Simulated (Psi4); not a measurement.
# HI (hydrogen iodide) at HF/3-21G

Aim: the vertical electron affinity of HI (hydrogen iodide) at HF/3-21G, from 2 runs. 

Program for the calculation: Psi4 1.11.

2 further runs of the same task are left out: 2 set aside as unsound or not needed.

**Measured values to compare with.**

NIST CCCBDB quotes, for the gas: dipole moment 0.45 D.

The runs below are set against these values where they give the same quantity.

## (1) The system as given

The species is HI (2 atoms), meant as a singlet with charge 0. SMILES: `I`. Geometry: relaxed at PBE0-D4/def2-TZVP.

Bond lengths: I1–H2 1.610 Å.

## (2) Energy and forces at HF/3-21G

job.in

```
memory 1600 mb

molecule mol {
  0 1
  I
  H 1 1.609958
  symmetry c1
}

set globals {
  reference rhf
  puream true
  e_convergence 1e-09
  d_convergence 1e-08
  scf_type pk
}

energy_value = gradient('hf/3-21G')
print_variables()
```

Launch:

```sh
psi4 job.in job.out -n 1
```

job.out:

```text
[...]
  Running in c1 symmetry.
[...]
  Nuclear repulsion =   17.420573807211120
[...]
  Multiplicity = 1
[...]
  Nalpha       = 27
  Nbeta        = 27
[...]
    Number of basis functions: 33
[...]
   @RHF iter   1: -6887.81794042331785   -1.18646e+00   7.65367e-03 DIIS/ADIIS
[...]
   @RHF iter   8: -6887.87099497375129    7.27596e-12   7.58088e-10 DIIS
[...]
    Orbital Energies [Eh]
    ---------------------
    Doubly Occupied:
       1A   -1170.011148     2A   -180.054305     3A   -168.296558
       4A   -168.295640     5A   -168.295640     6A    -37.826612
       7A    -32.718413     8A    -32.714275     9A    -32.714275
      10A    -24.168921    11A    -24.167458    12A    -24.167458
      13A    -24.163522    14A    -24.163522    15A     -7.258010
      16A     -5.392642    17A     -5.379233    18A     -5.379233
      19A     -2.436481    20A     -2.430094    21A     -2.430094
      22A     -2.416100    23A     -2.416100    24A     -0.878814
      25A     -0.521780    26A     -0.381318    27A     -0.381318
[...]
  @RHF Final Energy: -6887.87099497375129
   => Energetics <=
    Nuclear Repulsion Energy =             17.4205738072111203
    One-Electron Energy =               -9511.6652008047021809
    Two-Electron Energy =                2606.3736320237403561
    Total Energy =                      -6887.8709949737512943
[...]
 Multipole Moments:
 ------------------------------------------------------------------------------------
     Multipole            Electronic (a.u.)      Nuclear  (a.u.)        Total (a.u.)
 ------------------------------------------------------------------------------------
 L = 1.  Multiply by 2.5417464519 to convert [e a0] to [Debye]
 Dipole X            :          0.0000000            0.0000000            0.0000000
 Dipole Y            :         -0.0000000            0.0000000           -0.0000000
 Dipole Z            :         -1.3951992            1.7479454            0.3527462
 Magnitude           :                                                    0.3527462
[...]
  -Total Gradient:
     Atom            X                  Y                   Z
    ------   -----------------  -----------------  -----------------
       1       -0.000000000000    -0.000000000000     0.011285857452
       2        0.000000000000     0.000000000000    -0.011285857466
[...]
```

It took 2 s on 1 thread of AMD EPYC 7R43 (Zen 3), shared host; peak memory 0.19 GiB.

## (3) The doublet anion

run.py

```python
import psi4

psi4.set_memory(1600000000)
psi4.set_num_threads(1)
psi4.core.set_output_file('run.log', False)

m = psi4.geometry("""
-1 2
I     -0.683900     0.245800    -0.346200
H      0.683900    -0.245800     0.346200
units angstrom
symmetry c1
no_reorient
no_com
""")

psi4.set_options({
    'basis': '3-21G',
    'reference': 'uhf',
    'puream': True,
    'e_convergence': 1e-09,
    'd_convergence': 1e-08,
    'scf_type': 'pk',
    'maxiter': 200,
})

e, wfn = psi4.gradient('hf', return_wfn=True)
psi4.oeprop(wfn, 'WIBERG_LOWDIN_INDICES', 'QUADRUPOLE', 'DIPOLE')
print('gradient / Eh bohr^-1')
print(e.np.round(6))
print(f'energy = {wfn.energy():.10f} Eh')
```

Launch:

```sh
python run.py
```

run.log:

```text
[...]
  Running in c1 symmetry.
[...]
  Nuclear repulsion =   17.420572468940836
[...]
  Multiplicity = 2
[...]
  Nalpha       = 28
  Nbeta        = 27
[...]
    Number of basis functions: 33
[...]
   @UHF iter   1: -6887.71276389808372   -1.08128e+00   8.43730e-03 ADIIS/DIIS
[...]
   @UHF iter   9: -6887.77366141968105    1.81899e-12   9.82520e-09 DIIS
[...]
   @S^2 Observed:                7.527801498E-01
[...]
    Orbital Energies [Eh]
    ---------------------
    Alpha Occupied:
       1A   -1169.716106     2A   -179.759258     3A   -168.001687
       4A   -168.000565     5A   -168.000565     6A    -37.532043
       7A    -32.422744     8A    -32.420384     9A    -32.420384
      10A    -23.872951    11A    -23.871846    12A    -23.871846
      13A    -23.870319    14A    -23.870319    15A     -6.965035
      16A     -5.096292    17A     -5.088301    18A     -5.088301
      19A     -2.139808    20A     -2.134803    21A     -2.134803
      22A     -2.128208    23A     -2.128208    24A     -0.610763
      25A     -0.300597    26A     -0.125081    27A     -0.125081
      28A      0.079675
    Alpha Virtual:
[...]
  @UHF Final Energy: -6887.77366141968105
   => Energetics <=
    Nuclear Repulsion Energy =             17.4205724689408363
    One-Electron Energy =               -9527.2837553291301447
    Two-Electron Energy =                2622.0895214405090883
    Total Energy =                      -6887.7736614196810478
  UHF NO Occupations:
  HONO-2 :   26  A 1.9999233
  HONO-1 :   27  A 1.9987163
[...]
  -Total Gradient:
     Atom            X                  Y                   Z
    ------   -----------------  -----------------  -----------------
       1        0.129453042335    -0.046526623620     0.065530988866
       2       -0.129453042326     0.046526623488    -0.065530988819
[...]
 Multipole Moments:
 ------------------------------------------------------------------------------------
     Multipole            Electronic (a.u.)      Nuclear  (a.u.)        Total (a.u.)
 ------------------------------------------------------------------------------------
 L = 1.  Multiply by 2.5417464519 to convert [e a0] to [Debye]
 Dipole X            :         68.1716417          -67.2039523            0.9676895
 Dipole Y            :        -24.5015200           24.1537234           -0.3477966
 Dipole Z            :         34.5094639          -34.0196056            0.4898583
 Magnitude           :                                                    1.1390112
 L = 2.  Multiply by 1.3450342976 to convert [e a0^2] to [Debye ang]
 Quadrupole XX       :       -118.7407580           90.1938035          -28.5469545
 Quadrupole XY       :         33.5586052          -32.4164891            1.1421161
[...]
```

The script printed:

```text
gradient / Eh bohr^-1
[[ 0.129453 -0.046527  0.065531]
 [-0.129453  0.046527 -0.065531]]
energy = -6887.7736614197 Eh
```

It took 2 s on 1 thread of AMD EPYC 7R43 (Zen 3), shared host; peak memory 0.19 GiB.

## (4) Summary of results

At HF/3-21G:

| quantity | value |
| --- | --- |
| singlet HI: total energy | -6887.87099 Eh |
| singlet HI: dipole moment | 0.90 D |
| singlet HI: HOMO energy | -10.38 eV |
| singlet HI: LUMO energy | 3.17 eV |
| singlet HI: HOMO–LUMO gap | 13.54 eV |
| singlet HI: largest force on an atom | 0.580 eV/Å |
| doublet anion: total energy | -6887.77366 Eh |
| doublet anion: HOMO energy (highest over α and β) | 2.17 eV |
| doublet anion: LUMO energy (lowest over α and β) | 12.08 eV |
| doublet anion: ⟨S²⟩ | 0.753 |
| doublet anion: largest force on an atom | 7.835 eV/Å |
| vertical electron affinity (to the doublet anion) | -2.649 eV |

**Reading.** The anion lies 2.65 eV (256 kJ/mol) above the neutral: the electron isn't bound at this level, and such a value depends on the basis. Without diffuse functions anions come out too high. Hartree–Fock misses the correlation that binds many anions. The largest force (singlet HI) is 0.58 eV/Å: the shape isn't a stationary point for this species at this level. Relativity is left out (singlet HI) although the molecule holds a heavy atom. At HF/3-21G: The measured dipole moment is 0.45 D (NIST CCCBDB); the computed value is 0.45 D (99 %) too high. The HOMO (doublet anion) lies at positive energy, 2.17 eV: the electron is unbound at this level or held by a compact basis; values depend on the basis. Relativity is left out (doublet anion) although the molecule holds a heavy atom.
